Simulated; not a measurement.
# GeSb2Te4: Zn on a Ge site, part 2 of 3

Aim: put Zn on a Ge site into a supercell of GeSb2Te4 (R3m host), relax it, and see where its spin, its levels and any extra charge sit.

DFT PBE, scalar-relativistic, plane waves, PAW. The steps go on from the part before.

## 4. The neutral defect

input.yaml

```yaml
crystal:
  lattice:
    - [8.61892, 0.0, -1.0e-06]
    - [-2.15473, -1.244034, -13.897081]
    - [0.0, 14.928408, -1.0e-06]
  atoms:
    - { symbol: Zn, position: [0.5829408429, 0.3497914062, 0.8584672203], spin: 0.2 }
    - { symbol: Ge, position: [0.3195073936, 0.2856869498, 0.6001605735] }
    - { symbol: Ge, position: [0.069616769, 0.2855772575, 0.353318901] }
    - { symbol: Ge, position: [0.8203978171, 0.2869248702, 0.1040848662] }
    - { symbol: Ge, position: [0.0663867731, 0.2835776493, 0.8564078455] }
    - { symbol: Ge, position: [0.8203525163, 0.2862704514, 0.6024504956] }
    - { symbol: Ge, position: [0.5707291363, 0.2871986603, 0.354719494] }
    - { symbol: Ge, position: [0.3168996553, 0.28636741, 0.1050333284] }
    - { symbol: Sb, position: [0.6818780212, 0.7193606823, 0.8960518157] }
    - { symbol: Sb, position: [0.4294911257, 0.7201311021, 0.6452621847] }
    - { symbol: Sb, position: [0.1796921243, 0.7169746486, 0.3962250705] }
    - { symbol: Sb, position: [0.9327040835, 0.7191385083, 0.1458905705] }
    - { symbol: Sb, position: [0.181795398, 0.7214324965, 0.8959909813] }
    - { symbol: Sb, position: [0.9313988178, 0.7183847951, 0.6457889688] }
    - { symbol: Sb, position: [0.6815359041, 0.7208320454, 0.3961317955] }
    - { symbol: Sb, position: [0.4325882735, 0.7184764945, 0.1461857352] }
    - { symbol: Sb, position: [0.2522530455, 0.0059678637, 0.7512876527] }
    - { symbol: Sb, position: [0.002179929, 0.0068901507, 0.5000847178] }
    - { symbol: Sb, position: [0.7519255136, 0.0047848331, 0.2509830639] }
    - { symbol: Sb, position: [0.503340546, 0.0066608813, 0.0009100058] }
    - { symbol: Sb, position: [0.7527080358, 0.0091416377, 0.7509225464] }
    - { symbol: Sb, position: [0.5017721171, 0.0046473457, 0.5024629829] }
    - { symbol: Sb, position: [0.2522641001, 0.0070536319, 0.2503622391] }
    - { symbol: Sb, position: [0.0031770813, 0.004409246, -0.0002562991] }
    - { symbol: Te, position: [0.331005669, 0.3861912939, 0.7752684608], spin: 0.2 }
    - { symbol: Te, position: [0.0944158441, 0.3869949831, 0.5276464232] }
    - { symbol: Te, position: [0.8450357032, 0.3871018405, 0.2806838029] }
    - { symbol: Te, position: [0.5943728807, 0.3897645224, 0.0354549151], spin: 0.2 }
    - { symbol: Te, position: [0.8536789358, 0.3879509408, 0.7764409548], spin: 0.2 }
    - { symbol: Te, position: [0.595265391, 0.3885202687, 0.5303414911] }
    - { symbol: Te, position: [0.3442340969, 0.3865126876, 0.2801834511] }
    - { symbol: Te, position: [0.0933666228, 0.38786278, 0.0304007178] }
    - { symbol: Te, position: [0.9027214038, 0.5989182456, 0.9690505626] }
    - { symbol: Te, position: [0.6507032334, 0.596957717, 0.7189025022] }
    - { symbol: Te, position: [0.4004476632, 0.5971797773, 0.4701426968] }
    - { symbol: Te, position: [0.1503705773, 0.5949757311, 0.2188616962] }
    - { symbol: Te, position: [0.4018371975, 0.5969465195, 0.9692187145] }
    - { symbol: Te, position: [0.1512351622, 0.5995712448, 0.7179910576] }
    - { symbol: Te, position: [0.9002138207, 0.5957135079, 0.4688549143] }
    - { symbol: Te, position: [0.650980891, 0.5975042553, 0.2198917182] }
    - { symbol: Te, position: [0.4673021027, 0.8659740765, 0.8235299461] }
    - { symbol: Te, position: [0.2158366212, 0.8652691019, 0.5727426594] }
    - { symbol: Te, position: [0.9674872287, 0.8659727447, 0.3233481988] }
    - { symbol: Te, position: [0.7161137645, 0.8641877541, 0.0738776677] }
    - { symbol: Te, position: [0.9664053581, 0.8648741607, 0.8227528455] }
    - { symbol: Te, position: [0.7173621678, 0.867490985, 0.572726566] }
    - { symbol: Te, position: [0.467226267, 0.8645695208, 0.3238750194] }
    - { symbol: Te, position: [0.2173739962, 0.8649064306, 0.0737112942] }
    - { symbol: Te, position: [0.7848950001, 0.1306870613, 0.9292242948] }
    - { symbol: Te, position: [0.5327757365, 0.1313232172, 0.6797039236] }
    - { symbol: Te, position: [0.2829673564, 0.1300731383, 0.4277660155] }
    - { symbol: Te, position: [0.0329236704, 0.1292048637, 0.1773480385] }
    - { symbol: Te, position: [0.2825980331, 0.1299145268, 0.9282563557] }
    - { symbol: Te, position: [0.0335045265, 0.1300504458, 0.6775768763] }
    - { symbol: Te, position: [0.7818051874, 0.129582666, 0.4273262775] }
    - { symbol: Te, position: [0.5326661888, 0.1296163245, 0.1777730398] }
magnetization:
  spin_polarized: true
basis:
  ecutwfc: 420
  fft_grid_basis: typed
kpoints:
  mp_grid: { grid: [2, 1, 1] }
hamiltonian:
  xc: pbe
  pseudopotentials: { kind: paw }
scf:
  occupations: { method: gaussian, width: 0.05 }
output:
  forces: true
  stress: false
  eigenvalues: true
  bader: true
  write_density: true
  volumetric_format: npy
  populations: true
```

The run is started by

```sh
$ dft run input.yaml --threads 8 --pin off --max-ram 16384MiB --backend cpu --events-out ev --progress --plain --runs-dir out
```

Standard output:

```text
Warning: RAYON_NUM_THREADS=8 ignored (pool sized by the plan → 8); use --threads N
[... 11 set-up lines as earlier in the session ...]
Crystal: 56 atoms, lattice volume = 1788.092 Å³
Basis set: ecut = 420 eV, 34933 PW (Γ), exchange–correlation on 120×192×200 points (8 copies of the dense FFT grid, shifted against one another)
Bands: 518, of which v1, the nominal top of the filled ones, is band 431 counted from 1 (430 counted from 0)
[... 2 set-up lines as earlier in the session ...]
Magnetic group: BNS 1.1 (UNI 1), of the structure as read, at distance tolerance 1.2e-4 Å
k-points: 2
[... 9 set-up lines as earlier in the session ...]
Initial density: superposition of atomic densities (chi_scale 0.1, normalization cell, long waves kept (reshape's long-wave potential 0.21 eV rms))
Starting moments: Σ|m| = 0.8 μB on 4 of 56 sites
[... 2 set-up lines as earlier in the session ...]
iter 1 solved again at ethr=2.65e-3 eV; its pass at ethr=3.10e-3 eV (dr2=2.28e1 eV) is discarded
SCF iter   1: F=—  HF=-360503.366591 eV  |F-HF|=—  |Δ(HF+E_count)|=         —  Δρ=9.93e-3 (↑8.51e-3 ↓9.93e-3)  dr2=2.28e1  dr2_m=1.54e-1  M=0.000 μB ∫|m|=0.075 μB  β_m=0.30  ethr=2.65e-3  ⟨swp⟩=2.0  Hψ=10027  notcnv=0
preconditioner: auto → Resta (q_TF=auto, 2.416 Å⁻¹)  ε∞=4.5  [insulator: Δε(μ)=0.569 eV  Ē_g=8.323 eV  σ=0.050 eV  W_gap=1.00  n_scr=430 (ndim 8)  ℏωp=15.5 eV  f_vac=0.008  D(μ)=0.00/eV (n_scr^D=0)  ε∞_Penn≈4.5]
spin=Collinear: Resta preconditioning applied to the charge; magnetization (m = ρ↑ − ρ↓) channel mixes plain (no charge-response kernel on spin).
SCF iter   2: F=—  HF=-360501.152289 eV  |F-HF|=—  |Δ(HF+E_count)|=    2.21e0  Δρ=6.46e-3 (↑5.94e-3 ↓6.46e-3)  dr2=3.84e0  dr2_m=7.54e-2  M=0.000 μB ∫|m|=0.063 μB  β_m=0.30  ethr=2.64e-3  ⟨swp⟩=4.0  Hψ=3724  notcnv=0  defer=4
[... 6 lines left out ...]
spin-set hold released at iteration 7 (site moments contracting): the magnetisation degrees of freedom join the quasi-Newton model from the next iteration; the mixer history was flushed
[... 4 lines left out ...]
SCF iter  12: F=—  HF=-360500.647169 eV  |F-HF|=—  |Δ(HF+E_count)|=   7.14e-6  Δρ=3.82e-6 (↑3.30e-6 ↓3.82e-6)  dr2=3.85e-6  dr2_m=4.12e-9  M=0.000 μB ∫|m|=0.000 μB  β_m=0.72  ethr=4.15e-9  ⟨swp⟩=2.0  Hψ=2172  notcnv=0  defer=322
SCF iter  13: F=—  HF=-360500.647169 eV  |F-HF|=—  |Δ(HF+E_count)|=   5.71e-7  Δρ=1.34e-6 (↑1.31e-6 ↓1.34e-6)  dr2=1.40e-6  dr2_m=1.64e-9  M=0.000 μB ∫|m|=0.000 μB  β_m=0.66  ethr=4.47e-10  ⟨swp⟩=2.0  Hψ=2255  notcnv=0  defer=322
SCF iter  14: F=-360500.647169 eV  HF=-360500.647169 eV  |F-HF|=1.46e-8  |Δ(HF+E_count)|=   4.14e-8  Δρ=5.78e-7 (↑5.78e-7 ↓5.62e-7)  dr2=5.89e-8  dr2_m=5.73e-10  M=0.000 μB ∫|m|=0.000 μB  ethr=1.16e-11  ⟨swp⟩=11.0  Hψ=10917  notcnv=0
SCF 1 converged in 14 iterations: F = -360500.647169 eV  dr2 = 5.89e-8
WARN: the starting moments were not kept: the SCF closed with an absolute magnetisation of 8.3e-5 μB, where they sum to 0.8 μB in size (4 sites). That is at most 0.1 of that sum. Measured as dr2_m measures the in/out step, that magnetisation stands 8.4e-11 eV from none, at or under the dr2_threshold of 1.0e-7 eV: it is no larger than a step whose dr2_m would equal this threshold. The system may hold no moment; this SCF shows only that its start led to no more than that. To try another start: raise the starting moments (crystal.atoms[].spin, magnetization.per_species, magnetization.initial_magnetization, or on a non-collinear deck that types none of these the spinor_matrix: blocks that start its atoms; where the total moment is fixed, keep their sum and leave initial_magnetization as it is; typed ones take the place of any that the run laid by itself, positive ones on a crystal's lanthanoids without a Hubbard term where scf.initial_density.shell_occupations: [] is typed) or, if the notice of its spin-set hold's release reads "site moments contracting" or "site moments show no strong build", lengthen the hold (scf.mixing.spin_hold: { on: { confirm: 4 } }). Each may lead to a state that holds a moment. A second SCF, from the converged charge density, with the starting moments and any scf.initial_density.shell_occupations laid on it anew, would have followed, and was not run: the deck does not ask for one (magnetization.retry_lost_moments is false, the default). To let it run, set magnetization.retry_lost_moments: true and run the deck again, where that key's refused combinations let it; where memory then withholds it, that run's warning says so.
SCF converged after 14 iterations
Magnetization: 0.0000 μB (431.0000 up, 431.0000 down)
Absolute magnetization: 0.0001 μB (∫|ρ↑−ρ↓|, with the PAW one-centre terms)
Spin contamination: 0.0000 ħ² per cell (⟨S²⟩ above its minimum at these occupations)
Per-site moments (μB) at R_I (Å): [(1.1115446240882534e-6, 1.088820490698391), (1.3504254163560072e-6, 1.1708309704038597), (-8.370142481555881e-8, 1.171786995253412), (1.6522259865580745e-6, 1.1688219455201054), (3.4260505229453222e-6, 1.1717009023681042), (1.4774798256916342e-6, 1.1742420791639014), (-3.444775725421137e-7, 1.170897305166709), (1.7135716660682504e-6, 1.1761997624729823), (-4.861267599122748e-8, 1.2386369492017166), (2.616179816256601e-7, 1.2311024970815625), (-6.9354766522453994e-9, 1.2359258806165783), (-6.970043661963253e-8, 1.2370376663112994), (2.398158452821325e-7, 1.2395162055304965), (2.832882501728199e-7, 1.2274479810117518), (1.328205764843306e-7, 1.2426968684439563), (-6.367138508549574e-8, 1.2363405497203115), (-2.405260716856681e-7, 1.2475658272333154), (-3.165317117535905e-7, 1.2438780896153296), (1.9708727867138187e-7, 1.247421106176087), (1.8619896835704369e-7, 1.2448108471631245), (-2.039304932881116e-7, 1.2388998190785658), (-1.616279117797761e-7, 1.2541531836908013), (1.4642643926379027e-7, 1.2417846336495628), (-7.620849549291035e-8, 1.2449798211217216), (-5.4614235712221115e-6, 1.089408671455733), (4.0188667994548097e-7, 1.1740796030779557), (2.392490613903036e-7, 1.170897305166709), (-5.617915518692392e-6, 1.0936594678702887), (-5.364734602291282e-6, 1.088820490698391), (2.0711409163923596e-7, 1.1708309704038597), (2.863761757154382e-7, 1.171786995253412), (-3.476557310223647e-8, 1.1688219455201054), (-5.40928530375602e-7, 1.2370376663112994), (-4.001945110576872e-7, 1.2407220002841681), (-1.1570407571070513e-7, 1.235968939770171), (-6.489796805975714e-8, 1.244664254422494), (-4.845477171656767e-7, 1.2413278552100968), (-3.8593615756142467e-7, 1.2274479810117518), (-1.6878435714706248e-7, 1.2359258806165783), (-1.7142235344522696e-7, 1.2363405497203115), (1.8189966869313793e-7, 1.300406280471651), (1.446826405419103e-7, 1.299858772977806), (2.713453145051506e-7, 1.298027238649405), (3.4972840146207015e-7, 1.2987952323708851), (1.4736374520018715e-7, 1.294915256027013), (1.6415860089879845e-7, 1.2886113437061482), (2.209951186096963e-7, 1.3043405576398035), (3.776564096297848e-7, 1.301523783208761), (9.918095928084852e-8, 1.246631204674931), (5.1922197606326876e-8, 1.2388998190785658), (1.1309523262057845e-7, 1.2438780896153296), (1.292640711488997e-7, 1.2417846336495628), (4.939972444780658e-8, 1.2449798211217216), (8.468534794642994e-8, 1.2401278526423887), (1.301032337743424e-7, 1.2459786247100895), (2.287152868930109e-7, 1.2418297188799434)]
Free energy (F): -360500.647169 eV
Harris-Foulkes:  -360500.647169 eV  (|F-HF|=1.46e-8)
Internal energy: -360500.647169 eV  (E = F + TS)
E sigma→0 (E₀):  -360500.647169 eV
Fermi energy:    8.853260 eV
--- Per-component energies (eV) ---
  E_band       = -12444.365782
  E_kinetic    = 9949.718602
  E_local      = -87159.640178  (includes V_loc(G=0)·N_el)
  E_nonlocal   = -638.782578
  E_hartree    = 46654.247354
  E_xc         = -6844.240452
  E_vxc        = -5353.672306  (∫ρ·V_xc dr)
  E_paw        = -238308.303748  (= ΣΔE_a)
  E_vpaw       = -22550.465794  (= ΣTr[D̂ρ^β])
  E_aug_tail   = -0.004055  (compensation charges beyond the density's cutoff)
  E_ewald      = -84153.642115
  E_smearing   = -0.000000  (= −TS)
  E_closure    = -0.000000  (closes the sum)
  Σ components = -360500.647169   (vs F -360500.647169, Δ=0.00e0)
--- Forces (eV/Å), atoms counted from 1 ---
  atom   1  Zn    -0.01273089    -0.02619526    -0.01495418
  atom   2  Ge    -0.01534664     0.02188092     0.02620867
  atom   3  Ge     0.00514529     0.02544908     0.03952043
  atom   4  Ge     0.02192352     0.03535999     0.03572369
  atom   5  Ge     0.02312868    -0.02223383     0.01208907
  atom   6  Ge     0.02039027     0.00524725     0.03230009
  atom   7  Ge     0.00075268     0.00293221     0.03998889
  atom   8  Ge    -0.01839827     0.02186052     0.04207902
  atom   9  Sb    -0.03076869    -0.00879196    -0.01906863
  atom  10  Sb     0.04116898     0.01653031    -0.04137691
  atom  11  Sb    -0.00270825    -0.00961582    -0.00549848
  atom  12  Sb    -0.01929980     0.03950013    -0.00475310
  atom  13  Sb     0.03502361     0.00502376    -0.02918500
  atom  14  Sb    -0.02747035    -0.00719341    -0.01125592
  atom  15  Sb     0.00774908     0.03294968    -0.02886349
  atom  16  Sb    -0.03034265     0.02475693     0.02905757
  atom  17  Sb     0.02353149     0.01097180    -0.02199623
  atom  18  Sb    -0.00942658     0.00071970    -0.02378982
  atom  19  Sb    -0.00828037     0.01487230    -0.00242897
  atom  20  Sb    -0.02364327    -0.01562634    -0.02182309
  atom  21  Sb    -0.02424852    -0.02372725    -0.01682133
  atom  22  Sb     0.01888833    -0.00133919    -0.03322065
  atom  23  Sb     0.00345548     0.01477199    -0.02275923
  atom  24  Sb    -0.00579555     0.00296487    -0.03958087
  atom  25  Te    -0.00335096     0.00266329    -0.02504144
  atom  26  Te    -0.00874547     0.00689376    -0.01398189
  atom  27  Te    -0.01287267    -0.01211308    -0.01550421
  atom  28  Te     0.00699433    -0.00551422    -0.01318546
  atom  29  Te    -0.01080492     0.01434448    -0.02980367
  atom  30  Te     0.00090838    -0.00247647    -0.00881881
  atom  31  Te     0.00255575    -0.00095647    -0.01711366
  atom  32  Te    -0.00295464     0.00779300    -0.01320854
  atom  33  Te     0.00436321    -0.01782256     0.04590920
  atom  34  Te    -0.00340046    -0.01249902     0.01066487
  atom  35  Te     0.00064831    -0.02753620     0.00739166
  atom  36  Te     0.02202028    -0.02067531    -0.03357060
  atom  37  Te    -0.01041972    -0.02002007    -0.00340683
  atom  38  Te    -0.00507032    -0.00816013     0.04403940
  atom  39  Te    -0.00490728    -0.01591156    -0.00744630
  atom  40  Te     0.01520993    -0.03075962     0.00569759
  atom  41  Te     0.00155293    -0.00566131     0.02250489
  atom  42  Te    -0.00929817     0.00099734     0.02980362
  atom  43  Te     0.00052160    -0.00762935     0.04110700
  atom  44  Te     0.02479109    -0.01469255    -0.00605525
  atom  45  Te     0.00040146    -0.01053372     0.00739988
  atom  46  Te    -0.00402606     0.01583319     0.04468636
  atom  47  Te    -0.00275298     0.00495806     0.01931202
  atom  48  Te     0.02221107    -0.01653002     0.00687006
  atom  49  Te     0.02378269     0.02355327     0.03437597
  atom  50  Te    -0.00494248    -0.00734574     0.04053165
  atom  51  Te    -0.00145983    -0.00511702    -0.02334763
  atom  52  Te    -0.00082427    -0.01386973    -0.03575202
  atom  53  Te    -0.00945839     0.01245772     0.04462996
  atom  54  Te    -0.00179612     0.00262041    -0.02769415
  atom  55  Te    -0.00554368     0.00047586    -0.02131185
  atom  56  Te     0.00396934     0.00216726    -0.02922440
  max |Σ_I F_I| component: 4.89e-5 eV/Å
--- Band table (eV) ---
[... 4 lines left out ...]
--- Löwdin populations: 56 sites ---
  site symbol       q [e]    m [muB]
     0     Zn     10.9521     0.0000
     1     Ge     14.1168     0.0000
     2     Ge     14.1163    -0.0000
     3     Ge     14.1158     0.0000
     4     Ge     14.1109     0.0000
     5     Ge     14.1152     0.0000
     6     Ge     14.1186    -0.0000
     7     Ge     14.1122     0.0000
     8     Sb     14.7331     0.0000
     9     Sb     14.7310     0.0000
    10     Sb     14.7358     0.0000
    11     Sb     14.7346    -0.0000
    12     Sb     14.7328     0.0000
    13     Sb     14.7321     0.0000
    14     Sb     14.7368     0.0000
    15     Sb     14.7299     0.0000
    16     Sb     14.7264    -0.0000
    17     Sb     14.7281    -0.0000
    18     Sb     14.7228     0.0000
    19     Sb     14.7274     0.0000
    20     Sb     14.7325    -0.0000
    21     Sb     14.7179    -0.0000
    22     Sb     14.7244     0.0000
    23     Sb     14.7136     0.0000
    24     Te     16.2335    -0.0000
    25     Te     15.9414     0.0000
    26     Te     15.9386     0.0000
    27     Te     16.2120    -0.0000
    28     Te     16.2297    -0.0000
    29     Te     15.9378     0.0000
    30     Te     15.9409     0.0000
    31     Te     15.9336    -0.0000
    32     Te     16.0436    -0.0000
    33     Te     16.0548    -0.0000
    34     Te     16.0349    -0.0000
    35     Te     16.0453    -0.0000
    36     Te     16.0567    -0.0000
    37     Te     16.0202    -0.0000
    38     Te     16.0390    -0.0000
    39     Te     16.0379    -0.0000
    40     Te     16.1945     0.0000
    41     Te     16.1866     0.0000
    42     Te     16.1856     0.0000
    43     Te     16.1909     0.0000
    44     Te     16.1879     0.0000
    45     Te     16.1851     0.0000
    46     Te     16.1886     0.0000
    47     Te     16.1874     0.0000
    48     Te     16.0392     0.0000
    49     Te     16.0563     0.0000
    50     Te     15.9970     0.0000
    51     Te     15.9977     0.0000
    52     Te     16.0506     0.0000
    53     Te     15.9959     0.0000
    54     Te     16.0004     0.0000
    55     Te     15.9982     0.0000
  spilling = 0.002600 (of n_electrons = 862.000000)
--- Bader charges: 56 sites ---
  site symbol  charge [e]  shift [e]    m [muB]
     0     Zn      0.4790     0.0023     0.0000
     1     Ge      0.3567     0.0000     0.0000
     2     Ge      0.3574     0.0000     0.0000
     3     Ge      0.3566     0.0000     0.0000
     4     Ge      0.3659     0.0000     0.0000
     5     Ge      0.3593     0.0000     0.0000
     6     Ge      0.3515     0.0000     0.0000
     7     Ge      0.3621     0.0000     0.0000
     8     Sb      0.5230     0.0000     0.0000
     9     Sb      0.5252     0.0000     0.0000
    10     Sb      0.5183     0.0000     0.0000
    11     Sb      0.5223     0.0000     0.0000
    12     Sb      0.5265     0.0000     0.0000
    13     Sb      0.5210     0.0000     0.0000
    14     Sb      0.5214     0.0000     0.0000
    15     Sb      0.5264     0.0000     0.0000
    16     Sb      0.5379     0.0000     0.0000
    17     Sb      0.5392     0.0000     0.0000
    18     Sb      0.5452     0.0000     0.0000
    19     Sb      0.5359     0.0000     0.0000
    20     Sb      0.5288     0.0000     0.0000
    21     Sb      0.5511     0.0000     0.0000
    22     Sb      0.5409     0.0000     0.0000
    23     Sb      0.5588     0.0000     0.0000
    24     Te     -0.3975     0.0008     0.0000
    25     Te     -0.3389     0.0000     0.0000
    26     Te     -0.3346     0.0000     0.0000
    27     Te     -0.3793     0.0007     0.0000
    28     Te     -0.3933     0.0007     0.0000
    29     Te     -0.3354     0.0000     0.0000
    30     Te     -0.3412     0.0000     0.0000
    31     Te     -0.3324     0.0000     0.0000
    32     Te     -0.2768     0.0000     0.0000
    33     Te     -0.2776     0.0000     0.0000
    34     Te     -0.2676     0.0000     0.0000
    35     Te     -0.2715     0.0000     0.0000
    36     Te     -0.2798     0.0000     0.0000
    37     Te     -0.2565     0.0000     0.0000
    38     Te     -0.2688     0.0000     0.0000
    39     Te     -0.2686     0.0000     0.0000
    40     Te     -0.4646     0.0000     0.0000
    41     Te     -0.4584     0.0000     0.0000
    42     Te     -0.4577     0.0000     0.0000
    43     Te     -0.4645     0.0000     0.0000
    44     Te     -0.4595     0.0000     0.0000
    45     Te     -0.4576     0.0000     0.0000
    46     Te     -0.4626     0.0000     0.0000
    47     Te     -0.4620     0.0000     0.0000
    48     Te     -0.3537     0.0000     0.0000
    49     Te     -0.3528     0.0000     0.0000
    50     Te     -0.3489     0.0000     0.0000
    51     Te     -0.3488     0.0000     0.0000
    52     Te     -0.3559     0.0000     0.0000
    53     Te     -0.3450     0.0000     0.0000
    54     Te     -0.3514     0.0000     0.0000
    55     Te     -0.3475     0.0000     0.0000
  estimated error of the sums over rays = 3.8e-4 e
```

Run time: 2.2 min. Hardware: 8 threads of Arm Neoverse V2, shared host; peak memory 13 GiB.

Density of the defect cell less that of the perfect one in a lattice plane of the grid's cell (edges 14.12 and 14.93 Å, at 0.583 of the third edge), which holds Zn and Ge and Te.

Ten even steps from ' ' (-22.60 e/Å³) to '@' (21.59 e/Å³):
```
++++++++++++++++++++++++++++++++++++++++++++
++++++++++++==++++++++++++++++++++++++++++++
++++++++++==  ==@@++++++++++++++++++++++++++
++++++++++++==++++++++++++++++++++++++++++++
++++++++++++++++++++++++++++++++++++++++++++
++++++++++++++++++++++++++++++++++++++++++++
++++++++++++++++++++++++++++++++++++++++++++
++++++++++++++++++++++++++++++++++++++++++++
++++++++++++++++++==++++++++++++++++++++++++
++++++++++++++++++++++++++++++++++++++++++++
++++++++++++++++++++++++++++++++++++++++++++
++++++++++++++++++++++++++++++++++++++++++++
++++++++++++++==++++++++++++++++++++++++++++
++++++++++++++++++++++++++++++++++++++++++++
++++++++++++++++++++++++++++++++++++++++++++
++++++++++++++++++++++++++==++++++++++++++++
++++++++++++++++++++++++++++++++++++++++++++
++++++++++++++++++++++++++++++++++++++++++++
++++++++++++++++++++++++++++++++++++++++++++
++++++++++++++++++==++++++++++++++++++++++++
```
Columns run along the first of these edges and rows up along the second, over one cell in 22 and 20 even steps from the bottom left corner. Atoms in the plane (fractional): Zn at (0.35, 0.86), Ge at (0.29, 0.35), Te at (0.39, 0.04), Te at (0.39, 0.53).

[end of part 2 of 3]
